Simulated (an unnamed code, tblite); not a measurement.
# NiI2(H2O)2 (H₄I₂NiO₂): spin states and exact exchange

Is the triplet the ground state of NiI2(H2O)2 (H₄I₂NiO₂)? Other spin states are computed and compared level by level.

The runs use the unnamed code, Gaussian basis; as each input shows.

The runs, in order: singlet, relaxed (GFN1-xTB, GFN2-xTB, PBE0-D4/def2-TZVP, PBE-D4/def2-TZVP, r2SCAN-D4/def2-TZVP, HF/def2-TZVP, BLYP-D4/def2-TZVP, HSE06-D4/def2-TZVP, LC-ωPBE/def2-TZVP, B97M-V/def2-TZVP, PBE+10HF/def2-SVP, PBE+15HF/def2-SVP, PBE+40HF/def2-SVP, CCSD(T)/def2-SVP, MP2/def2-TZVP); broken-symmetry singlet, at the geometry of the singlet (PBE0-D4/def2-TZVP, PBE-D4/def2-TZVP, r2SCAN-D4/def2-TZVP); the triplet's energies come from earlier runs.

1 further run of the same task is left out (set aside as unsound or not needed).

### Step 1. The relaxed structure

The triplet was relaxed beforehand with PBE-D4/def2-SVP.

9 atoms, charge 0, spin multiplicity 3.

Atoms are counted from 1 here; the program's logs count them from 0.

Bond lengths: Ni1–I2 2.544 Å, Ni1–I3 2.544 Å, Ni1–O4 2.042 Å, Ni1–O7 2.042 Å, O4–H5 0.983 Å, O4–H6 0.983 Å, O7–H8 0.983 Å, O7–H9 0.983 Å. Angles: I2–Ni1–I3 135.0°, I2–Ni1–O4 94.2°, I2–Ni1–O7 94.2°, I3–Ni1–O4 94.1°, I3–Ni1–O7 94.1°, O4–Ni1–O7 158.3°, Ni1–O4–H5 104.8°, Ni1–O4–H6 104.9°, H5–O4–H6 106.1°, Ni1–O7–H8 105.0°, Ni1–O7–H9 104.9°, H8–O7–H9 106.1°.

Formally the metal is d8. I takes a core potential in the def2 sets. No spin-orbit coupling is included.

### Step 2. Relaxing the singlet

in.yaml

```yaml
crystal:
  periodic: [false, false, false]
  atoms:
    - {symbol: Ni, position_ang: [-0.141997, 0.001952, -0.096813]}
    - {symbol: I, position_ang: [-0.674464, 0.107454, 2.388099]}
    - {symbol: I, position_ang: [1.992935, -0.122746, -1.474652]}
    - {symbol: O, position_ang: [-0.384448, 2.008557, -0.385599]}
    - {symbol: H, position_ang: [0.467441, 2.311471, -0.772254]}
    - {symbol: H, position_ang: [-0.424589, 2.391454, 0.519184]}
    - {symbol: O, position_ang: [-0.531265, -1.996580, -0.247787]}
    - {symbol: H, position_ang: [-0.598009, -2.313400, 0.680608]}
    - {symbol: H, position_ang: [0.294407, -2.388151, -0.610786]}
basis:
  gaussian: {orbitals: def2-SVP}
hamiltonian: {xc: pbe, dispersion: d4}
scf: {lower_state_search: "off"}
output: {orbitals: {seedname: orbitals}}
relax: {f_tol: 0.02, max_steps: 100}
```

Run with:

```
> dft run in.yaml --threads 4 --pin off --events-out ev --progress --plain --max-ram 8704MiB
```

The log of the run, cut to the lines that bear on the results:

```text
Functional definition: PBE
  name "PBE"
  cite "Perdew, Burke & Ernzerhof, Phys. Rev. Lett. 77, 3865 (1996) doi:10.1103/PhysRevLett.77.3865"
  parent pbe
[...]
1542 factors; their error is unknown
[...]
mean field -61387.20325248 eV, -2255.9381097876 hartree, gradient 2.9e-6 eV, S^2 0.000000; 0 other end points of the search recorded, 0 dependent functions left out
[...]
reference -61387.20330127 eV, -2255.9381115808 hartree; 49, 49 occupied and 82, 82 virtual orbitals, 1542 factors
relax step   1: F+E_penalty+E_count = -61387.49227412 eV  Δ(F+E_penalty+E_count) = +0.000e0 eV  max|allowed force component| = 1.069e0 eV/Å  Δτ_max = 0.0000 Å  (47 SCF iters, accepted)
[...]
relax step   5: F+E_penalty+E_count = -61387.98956734 eV  Δ(F+E_penalty+E_count) = -1.349e-2 eV  max|allowed force component| = 6.227e-2 eV/Å  Δτ_max = 0.1471 Å  (21 SCF iters, accepted)
[...]
relax step   6: F+E_penalty+E_count = -61387.99083104 eV  Δ(F+E_penalty+E_count) = -1.264e-3 eV  max|allowed force component| = 1.346e-2 eV/Å  Δτ_max = 0.0221 Å  (22 SCF iters, accepted)
Total energy: -61387.99088048 eV, -2255.9670545829 hartree
Atom 0 at    -0.168203     0.002184    -0.116247 Å, force     0.006572     0.000019     0.004271 eV/Å
Atom 1 at    -1.370698     0.122493     2.102247 Å, force     0.000829    -0.000041    -0.004473 eV/Å
Atom 2 at     1.480363    -0.123875    -2.026316 Å, force    -0.003583    -0.000045     0.002052 eV/Å
Atom 3 at    -0.174960     1.894973    -0.234099 Å, force    -0.000283     0.013463    -0.000238 eV/Å
Atom 4 at     0.673049     2.188308    -0.639375 Å, force    -0.004229    -0.004238     0.004578 eV/Å
Atom 5 at    -0.235257     2.266929     0.675527 Å, force     0.002600    -0.004723    -0.005201 eV/Å
Atom 6 at    -0.314131    -1.888619    -0.104134 Å, force    -0.000957    -0.013377     0.000297 eV/Å
Atom 7 at    -0.399147    -2.191915     0.828713 Å, force     0.002930     0.004171    -0.005651 eV/Å
Atom 8 at     0.508995    -2.270467    -0.486316 Å, force    -0.003880     0.004770     0.004365 eV/Å
Dipole moment:     0.288284    -0.003773     0.199248 e Å
Checks for a lower state left out: stability, starts, cluster_reference, orbital_swaps, neighbouring_geometries, increment
```

Wall time 13 s (4 threads of Intel Xeon Platinum 8488C, shared host).

Along the way:

```
step  energy from step 1 (eV)  largest force component (eV/Å)
   1                   0.0000                          1.0689
   2                  -0.2509                          0.7444
   3                  -0.4276                          0.1958
   4                  -0.4838                          0.0927
   5                  -0.4973                          0.0623
   6                  -0.4986                          0.0135
```

Close pairs (by a distance rule), those that changed most:

```
  bond  before (Å)  after (Å)  change (Å)
Ni1–O4       2.042      1.896      -0.145
Ni1–O7       2.042      1.896      -0.145
Ni1–I3       2.544      2.526      -0.018
Ni1–I2       2.544      2.526      -0.017
 O7–H8       0.983      0.985      +0.001
 O7–H9       0.983      0.985      +0.001
 O4–H6       0.983      0.985      +0.001
 O4–H5       0.983      0.985      +0.001
```

### Step 3. Singlet, first pass, PBE0-D4/def2-SVP

start.molden holds the orbitals of an earlier run on this state, given as this run's starting guess.

in.yaml

```yaml
crystal:
  periodic: [false, false, false]
  atoms:
    - {symbol: Ni, position_ang: [-0.168203, 0.002184, -0.116247]}
    - {symbol: I, position_ang: [-1.370698, 0.122493, 2.102247]}
    - {symbol: I, position_ang: [1.480363, -0.123875, -2.026316]}
    - {symbol: O, position_ang: [-0.174960, 1.894973, -0.234099]}
    - {symbol: H, position_ang: [0.673049, 2.188308, -0.639375]}
    - {symbol: H, position_ang: [-0.235257, 2.266929, 0.675527]}
    - {symbol: O, position_ang: [-0.314131, -1.888619, -0.104134]}
    - {symbol: H, position_ang: [-0.399147, -2.191915, 0.828713]}
    - {symbol: H, position_ang: [0.508995, -2.270467, -0.486316]}
basis:
  gaussian: {orbitals: def2-SVP, initial_orbitals: start.molden}
hamiltonian: {xc: pbe0, dispersion: d4}
output: {orbitals: {seedname: orbitals}}
```

Launched as before.

The log of the run:

```text
Functional definition: PBE0
  name "PBE0"
  cite "Adamo & Barone, J. Chem. Phys. 110, 6158 (1999) doi:10.1063/1.478522"
  cite "Perdew, Burke & Ernzerhof, Phys. Rev. Lett. 77, 3865 (1996) doi:10.1103/PhysRevLett.77.3865"
  parent pbe
  parameter a = 0.25
  parameter kappa = 0.804
  parameter beta = 0.06672455060314922
  exchange = (1 - a)*pbe_x(kappa = kappa, mu = beta*pi^2/3) + a*exact_x
  correlation = pbe_c(beta = beta)
1470 factors; integrals over basis functions are off by at most 1.3e-3 eV
mean field evaluation 1: about -61388.4935 eV, gradient 8.0e0 eV
mean field evaluation 2: about -61388.7668 eV, gradient 2.8e-1 eV
mean field evaluation 4: about -61389.0052 eV, gradient 2.5e-3 eV
mean field evaluation 8: about -61377.6988 eV, gradient 8.1e1 eV
mean field evaluation 16: about -61388.7668 eV, gradient 4.8e-1 eV
mean field -61389.00516607 eV, -2256.0043288909 hartree, gradient 2.9e-5 eV, S^2 0.000000; 1 other end points of the search recorded, 0 dependent functions left out
reference -61389.00520117 eV, -2256.0043301806 hartree; 49, 49 occupied and 82, 82 virtual orbitals, 1470 factors
Total energy: -61389.26062870 eV, -2256.0137169693 hartree
```

Run time: 5.5 s. Hardware: 4 threads of Intel Xeon Platinum 8488C, shared host.

HOMO -6.66 eV, LUMO -2.97 eV.

### Step 4. Singlet, GFN1-xTB

Tight binding, by tblite at 300 K electronic temperature and without a spin-polarisation term:

```python
tblite.interface.Calculator('GFN1-xTB', numbers, positions, charge=0, uhf=0).singlepoint()
```

Energy -643.0964 eV, HOMO -9.71 eV, LUMO -8.64 eV.

### Step 5. Singlet, GFN2-xTB

Tight binding, by tblite at 300 K electronic temperature and without a spin-polarisation term:

```python
tblite.interface.Calculator('GFN2-xTB', numbers, positions, charge=0, uhf=0).singlepoint()
```

Energy -617.1540 eV, HOMO -10.69 eV, LUMO -9.85 eV.

### Step 6. Singlet, PBE0-D4/def2-TZVP

Edit in.yaml of step 3 so:

```diff
@@ -13,4 +13,5 @@
 basis:
-  gaussian: {orbitals: def2-SVP, initial_orbitals: start.molden}
+  gaussian: {orbitals: def2-TZVP, initial_orbitals: start.molden}
 hamiltonian: {xc: pbe0, dispersion: d4}
+scf: {omitted_lower_state_checks: [starts]}
 output: {orbitals: {seedname: orbitals}}
```

The command is unchanged.

The log of the run:

```text
Functional definition: PBE0
  name "PBE0"
  cite "Adamo & Barone, J. Chem. Phys. 110, 6158 (1999) doi:10.1063/1.478522"
  cite "Perdew, Burke & Ernzerhof, Phys. Rev. Lett. 77, 3865 (1996) doi:10.1103/PhysRevLett.77.3865"
  parent pbe
  parameter a = 0.25
  parameter kappa = 0.804
  parameter beta = 0.06672455060314922
  exchange = (1 - a)*pbe_x(kappa = kappa, mu = beta*pi^2/3) + a*exact_x
  correlation = pbe_c(beta = beta)
these checks for a lower state are left out or cut short: starts
1852 factors; their error is unknown
mean field evaluation 1: about -61396.4702 eV, gradient 1.5e2 eV
mean field evaluation 2: about -61399.7053 eV, gradient 5.0e0 eV
mean field evaluation 4: about -61400.4493 eV, gradient 1.1e0 eV
mean field evaluation 8: about -61400.4501 eV, gradient 1.2e-5 eV
mean field -61400.45014219 eV, -2256.4249240055 hartree, gradient 1.2e-5 eV, S^2 0.000000; 0 other end points of the search recorded, 0 dependent functions left out
reference -61400.45017197 eV, -2256.4249251000 hartree; 49, 49 occupied and 182, 182 virtual orbitals, 1852 factors
Total energy: -61400.70559950 eV, -2256.4343118887 hartree
Checks for a lower state left out: starts
```

Wall time 7 s (4 threads of Intel Xeon Platinum 8488C, shared host); peak memory 0.95 GiB.

Report: HOMO -6.84 eV, LUMO -3.31 eV.

### Step 7. Singlet, PBE-D4/def2-TZVP

Edit in.yaml of step 6 so:

```diff
@@ -14,3 +14,3 @@
   gaussian: {orbitals: def2-TZVP, initial_orbitals: start.molden}
-hamiltonian: {xc: pbe0, dispersion: d4}
+hamiltonian: {xc: pbe, dispersion: d4}
 scf: {omitted_lower_state_checks: [starts]}
```

Same command.

The log of the run:

```text
Functional definition: PBE
  name "PBE"
  cite "Perdew, Burke & Ernzerhof, Phys. Rev. Lett. 77, 3865 (1996) doi:10.1103/PhysRevLett.77.3865"
  parent pbe
  parameter kappa = 0.804
  parameter beta = 0.06672455060314922
  exchange = pbe_x(kappa = kappa, mu = beta*pi^2/3)
  correlation = pbe_c(beta = beta)
these checks for a lower state are left out or cut short: starts
1659 factors; their error is unknown
mean field evaluation 1: about -61399.3230 eV, gradient 1.2e1 eV
mean field evaluation 2: about -61399.6530 eV, gradient 4.6e-1 eV
mean field evaluation 4: about -61399.6130 eV, gradient 4.0e-1 eV
mean field evaluation 8: about -61399.6131 eV, gradient 1.5e-5 eV
mean field -61399.61311006 eV, -2256.3941636423 hartree, gradient 1.5e-5 eV, S^2 0.000000; 0 other end points of the search recorded, 0 dependent functions left out
reference -61399.61314982 eV, -2256.3941651034 hartree; 49, 49 occupied and 182, 182 virtual orbitals, 1659 factors
Total energy: -61399.90835610 eV, -2256.4050137340 hartree
Checks for a lower state left out: starts
```

It took 3.6 s on 4 threads of Intel Xeon Platinum 8488C, shared host.

From the report: HOMO -5.15 eV, LUMO -4.48 eV.

### Step 8. Singlet, r2SCAN-D4/def2-TZVP

Edit in.yaml of step 7 so:

```diff
@@ -14,3 +14,3 @@
   gaussian: {orbitals: def2-TZVP, initial_orbitals: start.molden}
-hamiltonian: {xc: pbe, dispersion: d4}
+hamiltonian: {xc: r2scan, dispersion: d4}
 scf: {omitted_lower_state_checks: [starts]}
```

The command is unchanged.

The log of the run:

```text
Functional definition: r2SCAN
  name "r2SCAN"
  cite "Furness, Kaplan, Ning, Perdew & Sun, J. Phys. Chem. Lett. 11, 8208 (2020) doi:10.1021/acs.jpclett.0c02405"
  cite "Furness, Kaplan, Ning, Perdew & Sun, J. Phys. Chem. Lett. 11, 9248 (2020) doi:10.1021/acs.jpclett.0c03077"
  parent r2scan
  parameter k0 = 0.174
  parameter k1 = 0.065
  parameter a1 = 4.9479
  exchange = r2scan_x(k0 = k0, k1 = k1, a1 = a1)
  correlation = r2scan_c
these checks for a lower state are left out or cut short: starts
1659 factors; their error is unknown
mean field evaluation 1: about -61414.9385 eV, gradient 8.0e0 eV
mean field evaluation 2: about -61415.0593 eV, gradient 1.8e-1 eV
mean field evaluation 4: about -61415.0170 eV, gradient 1.7e-3 eV
mean field -61415.01696774 eV, -2256.9602449706 hartree, gradient 1.6e-5 eV, S^2 0.000000; 0 other end points of the search recorded, 0 dependent functions left out
reference -61415.01697939 eV, -2256.9602453988 hartree; 49, 49 occupied and 182, 182 virtual orbitals, 1659 factors
Total energy: -61415.08490896 eV, -2256.9627417648 hartree
Checks for a lower state left out: starts
```

Run time: 6 s. Hardware: 4 threads of Intel Xeon Platinum 8488C, shared host.

HOMO -5.48 eV, LUMO -4.43 eV.

### Step 9. Singlet, HF/def2-TZVP

Edit in.yaml of step 8 so:

```diff
@@ -14,3 +14,3 @@
   gaussian: {orbitals: def2-TZVP, initial_orbitals: start.molden}
-hamiltonian: {xc: r2scan, dispersion: d4}
+hamiltonian: {xc: hf}
 scf: {omitted_lower_state_checks: [starts]}
```

Same command.

The log of the run:

```text
Functional definition: HF
  name "HF"
  cite "Fock, Z. Phys. 61, 126 (1930) doi:10.1007/BF01340294"
  parent pbe
  exchange = exact_x
  correlation = 0
these checks for a lower state are left out or cut short: starts
2119 factors; their error is unknown
mean field evaluation 1: about -61285.0748 eV, gradient 3.5e1 eV
mean field evaluation 2: about -61287.7040 eV, gradient 4.2e0 eV
mean field evaluation 4: about -61290.3569 eV, gradient 3.9e0 eV
mean field evaluation 8: about -61290.3658 eV, gradient 1.1e-5 eV
mean field -61290.36575243 eV, -2252.3793973000 hartree, gradient 8.9e-5 eV, S^2 0.000000; 0 other end points of the search recorded, 0 dependent functions left out
reference -61290.36575243 eV, -2252.3793973000 hartree; 49, 49 occupied and 182, 182 virtual orbitals, 2119 factors
Total energy: -61290.36575243 eV, -2252.3793973000 hartree
Checks for a lower state left out: starts
```

Run time: 13 s. Hardware: 4 threads of Intel Xeon Platinum 8488C, shared host; peak memory 1.2 GiB.

HOMO -9.49 eV, LUMO 2.13 eV.

### Step 10. Singlet, BLYP-D4/def2-TZVP

Edit in.yaml of step 9 so:

```diff
@@ -14,3 +14,3 @@
   gaussian: {orbitals: def2-TZVP, initial_orbitals: start.molden}
-hamiltonian: {xc: hf}
+hamiltonian: {xc: {name: BLYP}, dispersion: d4}
 scf: {omitted_lower_state_checks: [starts]}
```

Launched as before.

The log of the run:

```text
Functional definition: BLYP
  name "BLYP"
  cite "Becke, Phys. Rev. A 38, 3098 (1988) doi:10.1103/PhysRevA.38.3098"
  cite "Lee, Yang & Parr, Phys. Rev. B 37, 785 (1988) doi:10.1103/PhysRevB.37.785"
  parameter beta = 0.0042
  parameter a = 0.04918
  parameter b = 0.132
  parameter c = 0.2533
  parameter d = 0.349
  exchange = b88_x(beta = beta)
  correlation = lyp_c(a = a, b = b, c = c, d = d)
these checks for a lower state are left out or cut short: starts
1659 factors; their error is unknown
mean field evaluation 1: about -61409.1901 eV, gradient 1.7e1 eV
mean field evaluation 2: about -61409.6385 eV, gradient 5.4e-1 eV
mean field evaluation 4: about -61409.6006 eV, gradient 4.0e-1 eV
mean field evaluation 8: about -61409.6007 eV, gradient 1.1e-5 eV
mean field -61409.60074254 eV, -2256.7612023660 hartree, gradient 1.1e-5 eV, S^2 0.000000; 0 other end points of the search recorded, 0 dependent functions left out
reference -61409.60109119 eV, -2256.7612151785 hartree; 49, 49 occupied and 182, 182 virtual orbitals, 1659 factors
Total energy: -61410.22669723 eV, -2256.7842057764 hartree
Checks for a lower state left out: starts
```

Wall time 3.7 s (4 threads of Intel Xeon Platinum 8488C, shared host).

From the report: HOMO -5.03 eV, LUMO -4.31 eV.

### Step 11. Singlet, HSE06-D4/def2-TZVP

Edit in.yaml of step 10 so:

```diff
@@ -14,3 +14,3 @@
   gaussian: {orbitals: def2-TZVP, initial_orbitals: start.molden}
-hamiltonian: {xc: {name: BLYP}, dispersion: d4}
+hamiltonian: {xc: hse06, dispersion: d4}
 scf: {omitted_lower_state_checks: [starts]}
```

Launched as before.

The log of the run, cut to the lines that bear on the results:

```text
Functional definition: HSE06
  name "HSE06"
  cite "Heyd, Scuseria & Ernzerhof, J. Chem. Phys. 118, 8207 (2003) doi:10.1063/1.1564060"
  cite "Krukau, Vydrov, Izmaylov & Scuseria, J. Chem. Phys. 125, 224106 (2006) doi:10.1063/1.2404663"
  cite "Heyd & Scuseria, J. Chem. Phys. 120, 7274 (2004) doi:10.1063/1.1668634"
  cite "Ernzerhof & Perdew, J. Chem. Phys. 109, 3313 (1998) doi:10.1063/1.476928"
  cite "Perdew, Burke & Ernzerhof, Phys. Rev. Lett. 77, 3865 (1996) doi:10.1103/PhysRevLett.77.3865"
  parent pbe
[...]
  # The whole range is PBE's own exchange, as in plane waves. The composition of these papers is wPBEh.
[...]
1852 factors; their error is unknown
103 factors; integrals over basis functions are off by at most 3.2e-7 eV
[...]
mean field -61400.06141191 eV, -2256.4106384315 hartree, gradient 2.4e-5 eV, S^2 0.000000; 0 other end points of the search recorded, 0 dependent functions left out
reference -61400.06145159 eV, -2256.4106398895 hartree; 49, 49 occupied and 182, 182 virtual orbitals, 1852 factors
Total energy: -61400.30497585 eV, -2256.4195892411 hartree
Checks for a lower state left out: starts
```

Run time: 8 s. Hardware: 4 threads of Intel Xeon Platinum 8488C, shared host; peak memory 0.98 GiB.

Report: HOMO -6.45 eV, LUMO -3.68 eV.

### Step 12. Singlet, LC-ωPBE/def2-TZVP

Edit in.yaml of step 11 so:

```diff
@@ -14,3 +14,3 @@
   gaussian: {orbitals: def2-TZVP, initial_orbitals: start.molden}
-hamiltonian: {xc: hse06, dispersion: d4}
+hamiltonian: {xc: {name: LC-wPBE}}
 scf: {omitted_lower_state_checks: [starts]}
```

Same command.

The log of the run, cut to the lines that bear on the results:

```text
Functional definition: LC-wPBE
  name "LC-wPBE"
  cite "Vydrov & Scuseria, J. Chem. Phys. 125, 234109 (2006) doi:10.1063/1.2409292"
  cite "Heyd & Scuseria, J. Chem. Phys. 120, 7274 (2004) doi:10.1063/1.1668634"
  cite "Ernzerhof & Perdew, J. Chem. Phys. 109, 3313 (1998) doi:10.1063/1.476928"
  cite "Perdew, Burke & Ernzerhof, Phys. Rev. Lett. 77, 3865 (1996) doi:10.1103/PhysRevLett.77.3865"
  parent pbe
[...]
1659 factors; their error is unknown
458 factors; integrals over basis functions are off by at most 1.7e-4 eV
[...]
mean field -61404.90759549 eV, -2256.5887323929 hartree, gradient 2.6e-5 eV, S^2 0.000000; 0 other end points of the search recorded, 0 dependent functions left out
reference -61404.90759549 eV, -2256.5887323932 hartree; 49, 49 occupied and 182, 182 virtual orbitals, 1659 factors
Total energy: -61404.90759549 eV, -2256.5887323932 hartree
Checks for a lower state left out: starts
```

Wall time 6.5 s (4 threads of Intel Xeon Platinum 8488C, shared host).

HOMO -9.36 eV, LUMO -1.47 eV.

### Step 13. Singlet, B97M-V/def2-TZVP

Edit in.yaml of step 12 so:

```diff
@@ -14,3 +14,3 @@
   gaussian: {orbitals: def2-TZVP, initial_orbitals: start.molden}
-hamiltonian: {xc: {name: LC-wPBE}}
+hamiltonian: {xc: {name: B97M-V}}
 scf: {omitted_lower_state_checks: [starts]}
```

Same command.

The log of the run, cut to the lines that bear on the results:

```text
Functional definition: B97M-V
  name "B97M-V"
  cite "Mardirossian & Head-Gordon, J. Chem. Phys. 142, 074111 (2015) doi:10.1063/1.4907719"
  cite "Becke, J. Chem. Phys. 107, 8554 (1997) doi:10.1063/1.475007"
  cite "Vydrov & Van Voorhis, J. Chem. Phys. 133, 244103 (2010) doi:10.1063/1.3521275"
  # Of w^i u^j: cxij and so on, Table III.
[...]
  gx(w, u) = cx00 + cx01*u + cx02*u^2 + (cx10 + cx11*u)*w
  gss(w, u) = css00 + css02*u^2 + css10*w + (css32*w^3 + css42*w^4)*u^2
  gos(w, u) = cos00 + cos01*u + cos03*u^3 + cos10*w + cos32*w^3*u^2
[...]
      + integral(e_c_pw_mod_opposite_spin*gos(b97_w_opposite, b97_u_opposite)) + vv10(b, c)
[...]
1659 factors; their error is unknown
[...]
mean field -61399.97629504 eV, -2256.4075104440 hartree, gradient 2.1e-5 eV, S^2 0.000000; 0 other end points of the search recorded, 0 dependent functions left out
reference -61399.97635330 eV, -2256.4075125852 hartree; 49, 49 occupied and 182, 182 virtual orbitals, 1659 factors
Total energy: -61399.97635330 eV, -2256.4075125852 hartree
Checks for a lower state left out: starts
```

It took 11 s on 4 threads of Intel Xeon Platinum 8488C, shared host.

From the report: HOMO -5.59 eV, LUMO -4.26 eV.

### Step 14. Singlet, PBE+10HF/def2-SVP

Edit in.yaml of step 13 so:

```diff
@@ -13,4 +13,4 @@
 basis:
-  gaussian: {orbitals: def2-TZVP, initial_orbitals: start.molden}
-hamiltonian: {xc: {name: B97M-V}}
+  gaussian: {orbitals: def2-SVP, initial_orbitals: start.molden}
+hamiltonian: {xc: {text: "exchange = 0.90*pbe_x + 0.10*exact_x\ncorrelation = pbe_c"}}
 scf: {omitted_lower_state_checks: [starts]}
```

The command is unchanged.

The log of the run:

```text
Functional definition: unnamed
  exchange = 0.90*pbe_x + 0.10*exact_x
  correlation = pbe_c
these checks for a lower state are left out or cut short: starts
1470 factors; integrals over basis functions are off by at most 1.3e-3 eV
mean field evaluation 1: about -61387.6438 eV, gradient 3.4e1 eV
mean field evaluation 2: about -61388.0594 eV, gradient 7.5e-1 eV
mean field evaluation 4: about -61388.1563 eV, gradient 3.6e-2 eV
mean field -61388.15630892 eV, -2255.9731339660 hartree, gradient 2.4e-5 eV, S^2 0.000000; 0 other end points of the search recorded, 0 dependent functions left out
reference -61388.15635275 eV, -2255.9731355767 hartree; 49, 49 occupied and 82, 82 virtual orbitals, 1470 factors
Total energy: -61388.15635275 eV, -2255.9731355767 hartree
Checks for a lower state left out: starts
```

Run time: 4 s. Hardware: 4 threads of Intel Xeon Platinum 8488C, shared host.

HOMO -5.54 eV, LUMO -3.68 eV.

(Continued in part 2 of 2.)
